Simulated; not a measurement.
# Pb: energies, forces and stress near the listed structure

How do energy, forces, pressure and gap of Pb change under moves of single atoms, further strains and shifts, swapped elements? Each case is one self-consistent run.

Computed with an electronic-structure code (DFT PBEsol, scalar-relativistic, plane waves, PAW, unless a step's input says otherwise).

### Step 1. The structure to begin with

The structure is monoclinic, space group C2/m (No. 12). The conventional cell has a = 6.077 Å, b = 3.501 Å, c = 6.452 Å, α = 90.00°, β = 109.14°, γ = 90.00°. Pb (site symmetry m) has 10 Pb at 3.34 to 3.51 Å as nearest neighbours.

Cell or atoms stand a little off a more symmetric structure (R-3m at a tolerance of 0.3 Å), so results at this geometry aren't those of that ideal crystal.

Coordinates:

```cif
data_structure
_symmetry_space_group_name_H-M 'P 1'
_symmetry_Int_Tables_number 1
_cell_length_a 3.5067
_cell_length_b 3.5067
_cell_length_c 6.4519
_cell_angle_alpha 106.506
_cell_angle_beta 106.506
_cell_angle_gamma 59.886
_cell_volume 64.84
loop_
_atom_site_label
_atom_site_type_symbol
_atom_site_fract_x
_atom_site_fract_y
_atom_site_fract_z
_atom_site_occupancy
Pb1 Pb 0.09149 0.09149 0.27371 1
Pb2 Pb 0.90851 0.90851 0.72629 1
```

The structure comes from the Materials Project (structure only).

### Step 2. One atom moved

The change: atom 1 (Pb) moved by 0.23 Å.

input.yaml

```yaml
crystal:
  lattice:
    - [3.0386068135, -1.75031996, 0.0]
    - [3.0386068135, 1.75031996, 0.0]
    - [-2.1154626375, 0.0, 6.0952248674]
  atoms:
    - { symbol: Pb, position: [0.028314266, 0.1060543382, 0.2487768084] }
    - { symbol: Pb, position: [0.90850841, 0.90850841, 0.7262922] }
basis:
  ecutwfc: 420
kpoints:
  mp_grid: { grid: [14, 14, 8] }
hamiltonian:
  xc: pbesol
scf:
  occupations: { method: gaussian, width: 0.1 }
output:
  forces: true
  stress: true
  eigenvalues: true
  populations: true
```

Launch:

```sh
$ dft run input.yaml --threads 1 --pin off --max-ram 1331MiB --backend cpu --events-out ev --progress --plain --runs-dir out
```

What it wrote, shortened:

```text
Warning: RAYON_NUM_THREADS=1 ignored (pool sized by the plan → 1); use --threads N
[...]
Pseudopotentials: kind: paw
Pseudopotential: Pb, paw, valence charge 14, recommended cutoff 420 eV (normal), Pb.paw
Functional definition: PBEsol
[...]
Crystal: 2 atoms, lattice volume = 64.835 Å³
Basis set: ecut = 420 eV, 1265 PW (Γ), exchange–correlation on 48×48×90 points (8 copies of the dense FFT grid, shifted against one another)
Bands: 18, of which v1, the nominal top of the filled ones, is band 14 counted from 1 (13 counted from 0)
Symmetry: 2 space group operations
Space group: P-1 (ITA 2), of the structure as read, at distance tolerance 4.0e-5 Å
k-points: 788 of 1568
[...]
SCF iter   1: F=—  HF=-23509.706901 eV  |F-HF|=—  |Δ(HF+E_count)|=         —  Δρ=1.90e-3  dr2=1.99e-3  ethr=1.77e-3  ⟨swp⟩=6.0  Hψ=67995  notcnv=0
[...]
SCF iter   7: F=-23509.704276 eV  HF=-23509.704276 eV  |F-HF|=2.99e-8  |Δ(HF+E_count)|=   4.25e-7  Δρ=6.19e-6  dr2=3.35e-8  ethr=3.57e-10  ⟨swp⟩=5.2  Hψ=72792  notcnv=0
[...]
SCF converged after 7 iterations
Free energy (F): -23509.704276 eV
[...]
E sigma→0 (E₀):  -23509.701347 eV
Entropy (-TS):   -0.005859 eV (-2.930 meV/atom)
Fermi energy:    9.791938 eV
[...]
--- Forces (eV/Å), atoms counted from 1 ---
  atom   1  Pb    -0.01481807     0.00537299     0.36076820
  atom   2  Pb     0.01481807    -0.00537299    -0.36076820
[...]
--- Stress (GPa, compression-positive) ---
       -2.619698       0.078308      -0.258191
        0.078308      -2.674691       0.260289
       -0.258191       0.260289      -0.841433
  P = ⅓ Tr σ = -2.0453 GPa (-20.453 kbar)
--- Band table (eV; the first three rows and the last of 788) ---
  k-point 0: bands = ["-7.3475", "-7.1665", "-7.1626", "-7.1619", "-7.1604", "-7.1144", "-7.0195", "-7.0185", "-7.0140", "-6.9903", "-1.6199", "1.3493", "5.7044", "15.8823", "16.1317", "16.2843", "16.3514", "16.5811"]
[...]
--- Löwdin populations: 2 sites ---
  site symbol       q [e]
     0     Pb     13.9652
     1     Pb     13.9652
  spilling = 0.002487 (of n_electrons = 28.000000)
```

It took 1.9 min on 1 thread of an x86-64 CPU, shared host; peak memory 0.9 GiB.

Site by site:

| atom | Löwdin electrons |
| --- | --- |
| Pb1 | 13.97 |
| Pb2 | 13.97 |

### Step 3. A distortion of lower symmetry

What differs from the listed cell: strain xx, yy, zz, yz, xz, xy = -3.1, -1.7, -3.0, -0.3, -0.1, +2.0 %; atoms moved by 0.06 Å root mean square, at most 0.06 Å.

input.yaml

```yaml
crystal:
  lattice:
    - [2.9108621344, -1.6599499132, 0.0023424302]
    - [2.9808749328, 1.7814941857, -0.0092096816]
    - [-2.0577863219, -0.0624234948, 5.9164652571]
  atoms:
    - { symbol: Pb, position: [0.0814024465, 0.0922351443, 0.2800464292] }
    - { symbol: Pb, position: [0.9185975535, 0.9077648557, 0.7199535708] }
basis:
  ecutwfc: 420
kpoints:
  mp_grid: { grid: [14, 14, 8] }
hamiltonian:
  xc: pbesol
scf:
  occupations: { method: gaussian, width: 0.1 }
output:
  forces: true
  stress: true
  eigenvalues: true
  populations: true
```

Launch:

```sh
$ dft run input.yaml --threads 1 --pin off --max-ram 1331MiB --backend cpu --events-out ev --progress --plain --runs-dir out
```

What it wrote, shortened:

```text
Warning: RAYON_NUM_THREADS=1 ignored (pool sized by the plan → 1); use --threads N
[...]
Pseudopotentials: kind: paw
Pseudopotential: Pb, paw, valence charge 14, recommended cutoff 420 eV (normal), Pb.paw
Functional definition: PBEsol
[...]
Crystal: 2 atoms, lattice volume = 59.931 Å³
Basis set: ecut = 420 eV, 1181 PW (Γ), exchange–correlation on 48×48×90 points (8 copies of the dense FFT grid, shifted against one another)
Bands: 18, of which v1, the nominal top of the filled ones, is band 14 counted from 1 (13 counted from 0)
Symmetry: 2 space group operations
Space group: P-1 (ITA 2), of the structure as read, at distance tolerance 3.9e-5 Å
k-points: 788 of 1568
[...]
SCF iter   1: F=—  HF=-23509.709187 eV  |F-HF|=—  |Δ(HF+E_count)|=         —  Δρ=1.97e-3  dr2=2.61e-3  ethr=1.77e-3  ⟨swp⟩=6.1  Hψ=70418  notcnv=0
[...]
SCF iter   8: F=-23509.706178 eV  HF=-23509.706178 eV  |F-HF|=1.58e-9  |Δ(HF+E_count)|=   3.39e-8  Δρ=1.55e-6  dr2=2.26e-9  ethr=3.57e-10  ⟨swp⟩=6.2  Hψ=63306  notcnv=0
[...]
SCF converged after 8 iterations
Free energy (F): -23509.706178 eV
[...]
E sigma→0 (E₀):  -23509.703463 eV
Entropy (-TS):   -0.005430 eV (-2.715 meV/atom)
Fermi energy:    10.971390 eV
[...]
--- Forces (eV/Å), atoms counted from 1 ---
  atom   1  Pb     0.02152968     0.01006864    -0.40757926
  atom   2  Pb    -0.02152968    -0.01006864     0.40757926
[...]
--- Stress (GPa, compression-positive) ---
        2.446406      -0.621005      -0.336708
       -0.621005       1.554418       0.045280
       -0.336708       0.045280       3.539784
  P = ⅓ Tr σ = 2.5135 GPa (25.135 kbar)
--- Band table (eV; the first three rows and the last of 788) ---
  k-point 0: bands = ["-6.2093", "-6.1508", "-6.1398", "-6.1055", "-6.0761", "-6.0662", "-5.9447", "-5.9057", "-5.8421", "-5.8274", "-1.1783", "2.4942", "6.6016", "17.2729", "17.6264", "17.9156", "18.0321", "18.3499"]
[...]
--- Löwdin populations: 2 sites ---
  site symbol       q [e]
     0     Pb     13.9578
     1     Pb     13.9578
  spilling = 0.003013 (of n_electrons = 28.000000)
```

It took 85 s on 1 thread of an x86-64 CPU, shared host; peak memory 0.84 GiB.

Site by site:

| atom | Löwdin electrons |
| --- | --- |
| Pb1 | 13.96 |
| Pb2 | 13.96 |

### Step 4. Substitution of an element, cell strained: Pb → Sn, first probe

Against the listed cell: Sn takes all sites of Pb, and lengths are scaled by 0.971 as a first guess of the size; strain xx, yy, zz, yz, xz, xy = -2.3, -9.8, +0.6, +0.0, +0.6, +0.0 %; atoms moved by 0.25 Å root mean square, at most 0.25 Å.

input.yaml

```yaml
crystal:
  lattice:
    - [2.8829337001, -1.5327934083, 0.0183564319]
    - [2.8829337001, 1.5327934083, 0.0183564319]
    - [-1.9702621354, 0.0, 5.9453455703]
  atoms:
    - { symbol: Sn, position: [0.1258227559, 0.1258227559, 0.2604749584] }
    - { symbol: Sn, position: [0.8741772441, 0.8741772441, 0.7395250416] }
basis:
  ecutwfc: 420
kpoints:
  mp_grid: { grid: [6, 6, 4] }
hamiltonian:
  xc: pbesol
scf:
  occupations: { method: gaussian, width: 0.1 }
output:
  forces: true
  stress: true
  eigenvalues: true
```

Launch:

```sh
$ dft run input.yaml --threads 1 --pin off --max-ram 1331MiB --backend cpu --events-out ev --progress --plain --runs-dir out
```

What it wrote, shortened:

```text
[...]
SCF converged after 8 iterations
Free energy (F): -11899.391716 eV
[...]
E sigma→0 (E₀):  -11899.389605 eV
Entropy (-TS):   -0.004222 eV (-2.111 meV/atom)
Fermi energy:    11.293781 eV
[...]
--- Forces (eV/Å), atoms counted from 1 ---
  atom   1  Sn    -0.00414688     0.00000000    -0.21251054
  atom   2  Sn     0.00414688     0.00000000     0.21251054
[...]
--- Stress (GPa, compression-positive) ---
       -2.544783      -0.000000      -0.312011
       -0.000000       4.606850       0.000000
       -0.312011       0.000000       4.678232
  P = ⅓ Tr σ = 2.2468 GPa (22.468 kbar)
--- Band table (eV; the first three rows and the last of 47) ---
  k-point 0: bands = ["-10.4289", "-10.4014", "-10.3819", "-10.2721", "-10.2689", "-10.2638", "-10.1776", "-10.1760", "-10.1512", "-10.1414", "-0.3000", "3.0458", "6.0849", "16.6232", "17.9870", "19.0806", "19.9546", "20.2493"]
[...]
```

Run time: 4.6 s. Hardware: 1 thread of an x86-64 CPU, shared host; peak memory 0.35 GiB.

### Step 5. One element swapped, cell strained: Pb → Sn

Edit input.yaml of step 4 so:

```diff
@@ -11,3 +11,3 @@
 kpoints:
-  mp_grid: { grid: [6, 6, 4] }
+  mp_grid: { grid: [16, 16, 8] }
 hamiltonian:
@@ -20 +20,2 @@
   eigenvalues: true
+  populations: true
```

Launch:

```sh
$ dft run input.yaml --threads 1 --pin off --max-ram 1331MiB --backend cpu --events-out ev --progress --plain --runs-dir out
```

What it wrote, shortened:

```text
Warning: RAYON_NUM_THREADS=1 ignored (pool sized by the plan → 1); use --threads N
[...]
Pseudopotentials: kind: paw
Pseudopotential: Sn, paw, valence charge 14, recommended cutoff 420 eV (normal), Sn.paw
Functional definition: PBEsol
[...]
Crystal: 2 atoms, lattice volume = 52.655 Å³
Basis set: ecut = 420 eV, 1027 PW (Γ), exchange–correlation on 48×48×90 points (8 copies of the dense FFT grid, shifted against one another)
Bands: 18, of which v1, the nominal top of the filled ones, is band 14 counted from 1 (13 counted from 0)
Symmetry: 4 space group operations
Space group: C2/m (ITA 12), of the structure as read, at distance tolerance 3.7e-5 Å
k-points: 554 of 2048
[...]
SCF iter   1: F=—  HF=-11899.414306 eV  |F-HF|=—  |Δ(HF+E_count)|=         —  Δρ=2.67e-3  dr2=2.36e-3  ethr=1.77e-3  ⟨swp⟩=5.5  Hψ=49179  notcnv=0
[...]
SCF iter   7: F=-11899.411473 eV  HF=-11899.411473 eV  |F-HF|=8.28e-8  |Δ(HF+E_count)|=   1.50e-7  Δρ=1.31e-5  dr2=7.57e-8  ethr=3.57e-10  ⟨swp⟩=6.7  Hψ=45890  notcnv=0
[...]
SCF converged after 7 iterations
Free energy (F): -11899.411473 eV
[...]
E sigma→0 (E₀):  -11899.408706 eV
Entropy (-TS):   -0.005533 eV (-2.767 meV/atom)
Fermi energy:    11.156775 eV
[...]
--- Forces (eV/Å), atoms counted from 1 ---
  atom   1  Sn    -0.00779458     0.00000000    -0.02258336
  atom   2  Sn     0.00779458    -0.00000000     0.02258336
[...]
--- Stress (GPa, compression-positive) ---
        1.070712      -0.000000      -0.672839
       -0.000000       4.909370      -0.000000
       -0.672839      -0.000000      -0.360455
  P = ⅓ Tr σ = 1.8732 GPa (18.732 kbar)
--- Band table (eV; the first three rows and the last of 554) ---
  k-point 0: bands = ["-10.4445", "-10.4074", "-10.3878", "-10.2865", "-10.2734", "-10.2690", "-10.1918", "-10.1891", "-10.1648", "-10.1553", "-0.3002", "3.0440", "6.0758", "16.6202", "17.9835", "19.0824", "19.9589", "20.2424"]
[...]
--- Löwdin populations: 2 sites ---
  site symbol       q [e]
     0     Sn     13.9594
     1     Sn     13.9594
  spilling = 0.002901 (of n_electrons = 28.000000)
```

Run time: 50 s. Hardware: 1 thread of an x86-64 CPU, shared host; peak memory 0.66 GiB.

By site:

| atom | Löwdin electrons |
| --- | --- |
| Sn1 | 13.96 |
| Sn2 | 13.96 |

### Step 6. Substitution of an element, cell strained: Pb → Sn, first probe

The change: Sn takes all sites of Pb, and lengths are scaled by 0.971 as a first guess of the size; strain xx, yy, zz, yz, xz, xy = +1.6, +11.0, +2.3, +0.0, +0.8, +0.0 %; atoms moved by 0.15 Å root mean square, at most 0.15 Å.

input.yaml

```yaml
crystal:
  lattice:
    - [2.9997124798, -1.886845804, 0.0241112618]
    - [2.9997124798, 1.886845804, 0.0241112618]
    - [-2.0400191575, 0.0, 6.0417994977]
  atoms:
    - { symbol: Sn, position: [0.1039867827, 0.1039867827, 0.297984589] }
    - { symbol: Sn, position: [0.8960132173, 0.8960132173, 0.702015411] }
basis:
  ecutwfc: 420
kpoints:
  mp_grid: { grid: [6, 6, 4] }
hamiltonian:
  xc: pbesol
scf:
  occupations: { method: gaussian, width: 0.1 }
output:
  forces: true
  stress: true
  eigenvalues: true
```

Launch:

```sh
$ dft run input.yaml --threads 1 --pin off --max-ram 1331MiB --backend cpu --events-out ev --progress --plain --runs-dir out
```

What it wrote, shortened:

```text
[...]
SCF converged after 8 iterations
Free energy (F): -11899.038316 eV
[...]
E sigma→0 (E₀):  -11899.034624 eV
Entropy (-TS):   -0.007384 eV (-3.692 meV/atom)
Fermi energy:    7.619786 eV
[...]
--- Forces (eV/Å), atoms counted from 1 ---
  atom   1  Sn     0.09187355     0.00000000     0.06005772
  atom   2  Sn    -0.09187355     0.00000000    -0.06005772
[...]
--- Stress (GPa, compression-positive) ---
       -4.977069       0.000000      -0.331757
        0.000000      -5.088467       0.000000
       -0.331757       0.000000      -4.760817
  P = ⅓ Tr σ = -4.9421 GPa (-49.421 kbar)
--- Band table (eV; the first three rows and the last of 47) ---
  k-point 0: bands = ["-13.8147", "-13.8073", "-13.7935", "-13.7745", "-13.7530", "-13.7520", "-13.7280", "-13.7130", "-13.6609", "-13.6609", "-2.4976", "1.1955", "4.3079", "11.8317", "12.6067", "12.8327", "13.2941", "14.1235"]
[...]
```

Run time: 6.5 s. Hardware: 1 thread of an x86-64 CPU, shared host; peak memory 0.36 GiB.

### Step 7. Results

```
step                                         case  energy (meV/atom)  pressure (GPa)  largest force (eV/Å)  gap on the mesh (eV)
   2                               one atom moved               +0.0            -2.0                  0.36                  0.00
   3               a distortion of lower symmetry               -1.1             2.5                  0.41                  0.00
   5  one element swapped, cell strained: Pb → Sn                n/a             1.9                  0.02                  0.00
```

Energies are counted from step 2, with the smearing taken to zero. Other atoms or functionals have another zero of energy (n/a). A gap of 0.00 means none on the mesh at this level.

Among the distorted cells of the listed formula and level the largest force, 0.41 eV/Å, comes in step 3, shared by 2 atoms. The distorted cells of the listed formula and level show no gap on the mesh. Spin-orbit coupling is left out for Pb.
